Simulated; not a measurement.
**Sb: biaxial against axial strain**

This session takes Sb and sets out to strain the cell in the xy plane and along z independently.

Method: DFT PBEsol, scalar-relativistic, plane waves, PAW.

## Step 1: The structure to begin with

It takes space group I4/mmm (No. 139, tetragonal). The conventional cell has a = 3.153 Å, b = 3.153 Å, c = 5.424 Å, α = 90.00°, β = 90.00°, γ = 90.00°. Around Sb (site symmetry 4/mmm) lie 12 Sb at 3.15 to 3.51 Å.

As a file:

```xyz
1
Lattice="-1.5765 1.5765 2.7119 1.5765 -1.5765 2.7119 1.5765 1.5765 -2.7119" Properties=species:S:1:pos:R:3 pbc="T T T"
Sb    0.0000    0.0000    0.0000
```

It goes back to an entry of the Materials Project, which need not be the stable form.

No relaxation comes first: the listed cell is the starting point.

## Step 2: The reference: the undisturbed cell on the scan's mesh

File input.yaml:

```yaml
crystal:
  lattice:
    - [-1.5765401831, 1.5765401831, 2.7119384313]
    - [1.5765401831, -1.5765401831, 2.7119384313]
    - [1.5765401831, 1.5765401831, -2.7119384313]
  atoms:
    - { symbol: Sb, position: [0.0, 0.0, 0.0] }
basis:
  ecutwfc: 420
kpoints:
  mp_grid: { grid: [22, 22, 22] }
hamiltonian:
  xc: pbesol
scf:
  occupations: { method: gaussian, width: 0.15 }
output:
  forces: true
  stress: true
  eigenvalues: true
```

The log of the run (excerpt; [...] marks lines left out):

```text
Warning: RAYON_NUM_THREADS=1 ignored (pool sized by the plan → 1); use --threads N
[...]
Pseudopotentials: kind: paw
Pseudopotential: Sb, paw, valence charge 15, recommended cutoff 420 eV (normal), Sb.paw
Functional definition: PBEsol
[...]
Crystal: 1 atoms, lattice volume = 26.962 Å³
Basis set: ecut = 420 eV, 517 PW (Γ), exchange–correlation on 48×48×48 points (8 copies of the dense FFT grid, shifted against one another)
Bands: 12, of which v1, the nominal top of the filled ones, is band 8 counted from 1 (7 counted from 0)
Symmetry: 16 space group operations
Space group: I4/mmm (ITA 139), of the structure as read, at distance tolerance 3.0e-5 Å
k-points: 834 of 10648
[...]
SCF iter   1: F=—  HF=-6407.834797 eV  |F-HF|=—  |Δ(HF+E_count)|=         —  Δρ=2.43e-3  dr2=7.95e-4  ethr=1.77e-3  ⟨swp⟩=5.0  Hψ=57492  notcnv=0
[...]
SCF iter   6: F=-6407.833657 eV  HF=-6407.833658 eV  |F-HF|=9.83e-8  |Δ(HF+E_count)|=   1.56e-7  Δρ=1.81e-5  dr2=9.10e-8  ethr=6.67e-10  ⟨swp⟩=4.9  Hψ=41069  notcnv=0
[...]
SCF converged after 6 iterations
Free energy (F): -6407.833657 eV
[...]
E sigma→0 (E₀):  -6407.829986 eV
Entropy (-TS):   -0.007343 eV (-7.343 meV/atom)
Fermi energy:    11.505780 eV
[...]
--- Forces (eV/Å), atoms counted from 1 ---
  atom   1  Sb     0.00000000     0.00000000     0.00000000
[...]
--- Stress (GPa, compression-positive) ---
       -1.048584       0.000000      -0.000000
        0.000000      -1.048584      -0.000000
        0.000000      -0.000000      -1.304280
  P = ⅓ Tr σ = -1.1338 GPa (-11.338 kbar)
--- Band table (eV; the first three rows and the last of 834) ---
  k-point 0: bands = ["-17.7714", "-17.7281", "-17.6919", "-17.6919", "-17.6360", "-1.4529", "16.1473", "16.9291", "16.9291", "21.4415", "22.0785", "22.6063"]
[...]
```

It took 4.6 s on 1 thread of an x86-64 CPU, shared host; peak memory 0.59 GiB.

Reference values: F = -6407.8337 eV; pressure -1.13 GPa; largest force 0.000 eV/Å; gap on the mesh none (metal).

## Step 3: Next: biaxial against axial strain

The cell is strained by p along both x and y and by q along z, with fractional coordinates fixed.

## Step 4: At p = -0.030, q = -0.030

Edit input.yaml of step 2 so:

```diff
@@ -2,5 +2,5 @@
   lattice:
-    - [-1.5765401831, 1.5765401831, 2.7119384313]
-    - [1.5765401831, -1.5765401831, 2.7119384313]
-    - [1.5765401831, 1.5765401831, -2.7119384313]
+    - [-1.5292439776, 1.5292439776, 2.6305802784]
+    - [1.5292439776, -1.5292439776, 2.6305802784]
+    - [1.5292439776, 1.5292439776, -2.6305802784]
   atoms:
```

The log of the run (excerpt; [...] marks lines left out):

```text
Warning: RAYON_NUM_THREADS=1 ignored (pool sized by the plan → 1); use --threads N
[...]
[... 3 set-up lines as earlier in the session ...]
[...]
Crystal: 1 atoms, lattice volume = 24.607 Å³
Basis set: ecut = 420 eV, 501 PW (Γ), exchange–correlation on 48×48×48 points (8 copies of the dense FFT grid, shifted against one another)
Bands: 12, of which v1, the nominal top of the filled ones, is band 8 counted from 1 (7 counted from 0)
[... 1 set-up line as earlier in the session ...]
Space group: I4/mmm (ITA 139), of the structure as read, at distance tolerance 2.9e-5 Å
k-points: 834 of 10648
[...]
SCF iter   1: F=—  HF=-6407.805082 eV  |F-HF|=—  |Δ(HF+E_count)|=         —  Δρ=2.80e-3  dr2=8.96e-4  ethr=1.77e-3  ⟨swp⟩=5.0  Hψ=57575  notcnv=0
[...]
SCF iter   7: F=-6407.803999 eV  HF=-6407.803999 eV  |F-HF|=9.27e-9  |Δ(HF+E_count)|=   6.33e-8  Δρ=5.33e-6  dr2=7.71e-9  ethr=6.67e-10  ⟨swp⟩=5.7  Hψ=40514  notcnv=0
[...]
SCF converged after 7 iterations
Free energy (F): -6407.803999 eV
[...]
E sigma→0 (E₀):  -6407.800627 eV
Entropy (-TS):   -0.006745 eV (-6.745 meV/atom)
Fermi energy:    13.042420 eV
[...]
--- Forces (eV/Å), atoms counted from 1 ---
  atom   1  Sb    -0.00000000     0.00000000     0.00000000
[...]
--- Stress (GPa, compression-positive) ---
        6.371653       0.000000       0.000000
        0.000000       6.371653       0.000000
        0.000000      -0.000000       4.468372
  P = ⅓ Tr σ = 5.7372 GPa (57.372 kbar)
--- Band table (eV; the first three rows and the last of 834) ---
  k-point 0: bands = ["-16.3207", "-16.2462", "-16.2017", "-16.2017", "-16.1344", "-0.6721", "18.3630", "19.1282", "19.1282", "23.4196", "23.6136", "24.5599"]
[...]
```

Run time: 4.5 s. Hardware: 1 thread of an x86-64 CPU, shared host; peak memory 0.57 GiB.

## Step 5: Point p = -0.030, q = 0.000

Edit input.yaml of step 4 so:

```diff
@@ -2,5 +2,5 @@
   lattice:
-    - [-1.5292439776, 1.5292439776, 2.6305802784]
-    - [1.5292439776, -1.5292439776, 2.6305802784]
-    - [1.5292439776, 1.5292439776, -2.6305802784]
+    - [-1.5292439776, 1.5292439776, 2.7119384313]
+    - [1.5292439776, -1.5292439776, 2.7119384313]
+    - [1.5292439776, 1.5292439776, -2.7119384313]
   atoms:
```

The log of the run (excerpt; [...] marks lines left out):

```text
Warning: RAYON_NUM_THREADS=1 ignored (pool sized by the plan → 1); use --threads N
[...]
[... 3 set-up lines as earlier in the session ...]
[...]
Crystal: 1 atoms, lattice volume = 25.368 Å³
Basis set: ecut = 420 eV, 501 PW (Γ), exchange–correlation on 48×48×48 points (8 copies of the dense FFT grid, shifted against one another)
Bands: 12, of which v1, the nominal top of the filled ones, is band 8 counted from 1 (7 counted from 0)
[... 2 set-up lines as earlier in the session ...]
k-points: 834 of 10648
[...]
SCF iter   1: F=—  HF=-6407.820241 eV  |F-HF|=—  |Δ(HF+E_count)|=         —  Δρ=2.65e-3  dr2=8.35e-4  ethr=1.77e-3  ⟨swp⟩=5.0  Hψ=57882  notcnv=0
[...]
SCF iter   6: F=-6407.819113 eV  HF=-6407.819113 eV  |F-HF|=1.03e-7  |Δ(HF+E_count)|=   2.90e-7  Δρ=1.87e-5  dr2=8.95e-8  ethr=6.67e-10  ⟨swp⟩=4.4  Hψ=44003  notcnv=0
[...]
SCF converged after 6 iterations
Free energy (F): -6407.819113 eV
[...]
E sigma→0 (E₀):  -6407.815291 eV
Entropy (-TS):   -0.007643 eV (-7.643 meV/atom)
Fermi energy:    12.526840 eV
[...]
--- Forces (eV/Å), atoms counted from 1 ---
  atom   1  Sb     0.00000000     0.00000000    -0.00000000
[...]
--- Stress (GPa, compression-positive) ---
        4.272162       0.000000       0.000000
        0.000000       4.272162       0.000000
        0.000000       0.000000       2.148084
  P = ⅓ Tr σ = 3.5641 GPa (35.641 kbar)
--- Band table (eV; the first three rows and the last of 834) ---
  k-point 0: bands = ["-16.8319", "-16.7610", "-16.7042", "-16.7042", "-16.6411", "-0.9530", "17.2685", "18.4245", "18.4245", "22.7079", "23.2244", "23.3049"]
[...]
```

It took 4.4 s on 1 thread of an x86-64 CPU, shared host; peak memory 0.57 GiB.

## Step 6: p = -0.030, q = 0.030

Edit input.yaml of step 5 so:

```diff
@@ -2,5 +2,5 @@
   lattice:
-    - [-1.5292439776, 1.5292439776, 2.7119384313]
-    - [1.5292439776, -1.5292439776, 2.7119384313]
-    - [1.5292439776, 1.5292439776, -2.7119384313]
+    - [-1.5292439776, 1.5292439776, 2.7932965842]
+    - [1.5292439776, -1.5292439776, 2.7932965842]
+    - [1.5292439776, 1.5292439776, -2.7932965842]
   atoms:
```

The log of the run (excerpt; [...] marks lines left out):

```text
Warning: RAYON_NUM_THREADS=1 ignored (pool sized by the plan → 1); use --threads N
[...]
[... 3 set-up lines as earlier in the session ...]
[...]
Crystal: 1 atoms, lattice volume = 26.129 Å³
Basis set: ecut = 420 eV, 509 PW (Γ), exchange–correlation on 48×48×48 points (8 copies of the dense FFT grid, shifted against one another)
Bands: 12, of which v1, the nominal top of the filled ones, is band 8 counted from 1 (7 counted from 0)
[... 2 set-up lines as earlier in the session ...]
k-points: 834 of 10648
[...]
SCF iter   1: F=—  HF=-6407.826365 eV  |F-HF|=—  |Δ(HF+E_count)|=         —  Δρ=2.54e-3  dr2=7.90e-4  ethr=1.77e-3  ⟨swp⟩=5.0  Hψ=57839  notcnv=0
[...]
SCF iter   6: F=-6407.825208 eV  HF=-6407.825208 eV  |F-HF|=8.74e-8  |Δ(HF+E_count)|=   1.06e-7  Δρ=1.78e-5  dr2=7.90e-8  ethr=6.67e-10  ⟨swp⟩=4.3  Hψ=41757  notcnv=0
[...]
SCF converged after 6 iterations
Free energy (F): -6407.825208 eV
[...]
E sigma→0 (E₀):  -6407.821810 eV
Entropy (-TS):   -0.006796 eV (-6.796 meV/atom)
Fermi energy:    12.026985 eV
[...]
--- Forces (eV/Å), atoms counted from 1 ---
  atom   1  Sb     0.00000000     0.00000000     0.00000000
[...]
--- Stress (GPa, compression-positive) ---
        2.590871       0.000000       0.000000
        0.000000       2.590871       0.000000
        0.000000       0.000000       0.267491
  P = ⅓ Tr σ = 1.8164 GPa (18.164 kbar)
--- Band table (eV; the first three rows and the last of 834) ---
  k-point 0: bands = ["-17.3154", "-17.2470", "-17.1808", "-17.1808", "-17.1212", "-1.2247", "16.2032", "17.7702", "17.7702", "21.8928", "22.0435", "22.8670"]
[...]
```

Wall time 4.6 s (1 thread of an x86-64 CPU, shared host); peak memory 0.58 GiB.

## Step 7: Point p = 0.000, q = -0.030

Edit input.yaml of step 6 so:

```diff
@@ -2,5 +2,5 @@
   lattice:
-    - [-1.5292439776, 1.5292439776, 2.7932965842]
-    - [1.5292439776, -1.5292439776, 2.7932965842]
-    - [1.5292439776, 1.5292439776, -2.7932965842]
+    - [-1.5765401831, 1.5765401831, 2.6305802784]
+    - [1.5765401831, -1.5765401831, 2.6305802784]
+    - [1.5765401831, 1.5765401831, -2.6305802784]
   atoms:
```

The log of the run (excerpt; [...] marks lines left out):

```text
[...]
SCF converged after 6 iterations
Free energy (F): -6407.835402 eV
[...]
E sigma→0 (E₀):  -6407.831683 eV
Entropy (-TS):   -0.007438 eV (-7.438 meV/atom)
Fermi energy:    11.993466 eV
[...]
--- Forces (eV/Å), atoms counted from 1 ---
  atom   1  Sb     0.00000000     0.00000000     0.00000000
[...]
--- Stress (GPa, compression-positive) ---
        0.551832       0.000000      -0.000000
        0.000000       0.551832      -0.000000
       -0.000000      -0.000000       0.582013
  P = ⅓ Tr σ = 0.5619 GPa (5.619 kbar)
--- Band table (eV; the first three rows and the last of 834) ---
  k-point 0: bands = ["-17.2856", "-17.2379", "-17.2127", "-17.2127", "-17.1543", "-1.1873", "17.1143", "17.6021", "17.6021", "22.1300", "22.4661", "23.2898"]
[...]
```

Run time: 4.6 s. Hardware: 1 thread of an x86-64 CPU, shared host; peak memory 0.55 GiB.

## Step 8: p = 0.000, q = 0.030

Edit input.yaml of step 7 so:

```diff
@@ -2,5 +2,5 @@
   lattice:
-    - [-1.5765401831, 1.5765401831, 2.6305802784]
-    - [1.5765401831, -1.5765401831, 2.6305802784]
-    - [1.5765401831, 1.5765401831, -2.6305802784]
+    - [-1.5765401831, 1.5765401831, 2.7932965842]
+    - [1.5765401831, -1.5765401831, 2.7932965842]
+    - [1.5765401831, 1.5765401831, -2.7932965842]
   atoms:
```

The log of the run (excerpt; [...] marks lines left out):

```text
[...]
SCF converged after 6 iterations
Free energy (F): -6407.823621 eV
[...]
E sigma→0 (E₀):  -6407.819592 eV
Entropy (-TS):   -0.008057 eV (-8.057 meV/atom)
Fermi energy:    11.039308 eV
[...]
--- Forces (eV/Å), atoms counted from 1 ---
  atom   1  Sb     0.00000000     0.00000000     0.00000000
[...]
--- Stress (GPa, compression-positive) ---
       -2.470040       0.000000       0.000000
        0.000000      -2.470040       0.000000
       -0.000000       0.000000      -2.476152
  P = ⅓ Tr σ = -2.4721 GPa (-24.721 kbar)
--- Band table (eV; the first three rows and the last of 834) ---
  k-point 0: bands = ["-18.2302", "-18.1903", "-18.1454", "-18.1454", "-18.0917", "-1.7093", "15.1944", "16.3039", "16.3039", "20.7996", "21.2351", "21.7222"]
[...]
```

Wall time 4.7 s (1 thread of an x86-64 CPU, shared host); peak memory 0.59 GiB.

## Step 9: Point p = 0.030, q = -0.030

Edit input.yaml of step 8 so:

```diff
@@ -2,5 +2,5 @@
   lattice:
-    - [-1.5765401831, 1.5765401831, 2.7932965842]
-    - [1.5765401831, -1.5765401831, 2.7932965842]
-    - [1.5765401831, 1.5765401831, -2.7932965842]
+    - [-1.6238363886, 1.6238363886, 2.6305802784]
+    - [1.6238363886, -1.6238363886, 2.6305802784]
+    - [1.6238363886, 1.6238363886, -2.6305802784]
   atoms:
```

The log of the run (excerpt; [...] marks lines left out):

```text
Warning: RAYON_NUM_THREADS=1 ignored (pool sized by the plan → 1); use --threads N
[...]
[... 3 set-up lines as earlier in the session ...]
[...]
Crystal: 1 atoms, lattice volume = 27.746 Å³
Basis set: ecut = 420 eV, 557 PW (Γ), exchange–correlation on 48×48×48 points (8 copies of the dense FFT grid, shifted against one another)
Bands: 12, of which v1, the nominal top of the filled ones, is band 8 counted from 1 (7 counted from 0)
[... 2 set-up lines as earlier in the session ...]
k-points: 834 of 10648
[...]
SCF iter   1: F=—  HF=-6407.820790 eV  |F-HF|=—  |Δ(HF+E_count)|=         —  Δρ=2.33e-3  dr2=8.21e-4  ethr=1.77e-3  ⟨swp⟩=5.0  Hψ=57303  notcnv=0
[...]
SCF iter   6: F=-6407.819679 eV  HF=-6407.819679 eV  |F-HF|=5.54e-8  |Δ(HF+E_count)|=   7.73e-8  Δρ=1.39e-5  dr2=6.42e-8  ethr=6.67e-10  ⟨swp⟩=5.3  Hψ=41536  notcnv=0
[...]
SCF converged after 6 iterations
Free energy (F): -6407.819679 eV
[...]
E sigma→0 (E₀):  -6407.816074 eV
Entropy (-TS):   -0.007210 eV (-7.210 meV/atom)
Fermi energy:    11.043333 eV
[...]
--- Forces (eV/Å), atoms counted from 1 ---
  atom   1  Sb     0.00000000     0.00000000     0.00000000
[...]
--- Stress (GPa, compression-positive) ---
       -3.513860       0.000000       0.000000
        0.000000      -3.513860       0.000000
        0.000000      -0.000000      -2.643670
  P = ⅓ Tr σ = -3.2238 GPa (-32.238 kbar)
--- Band table (eV; the first three rows and the last of 834) ---
  k-point 0: bands = ["-18.1907", "-18.1618", "-18.1496", "-18.1496", "-18.0994", "-1.6696", "15.8935", "16.1997", "16.1997", "20.9741", "21.4162", "21.9150"]
[...]
```

Wall time 4.8 s (1 thread of an x86-64 CPU, shared host); peak memory 0.59 GiB.

(Continued in part 2 of 2.)
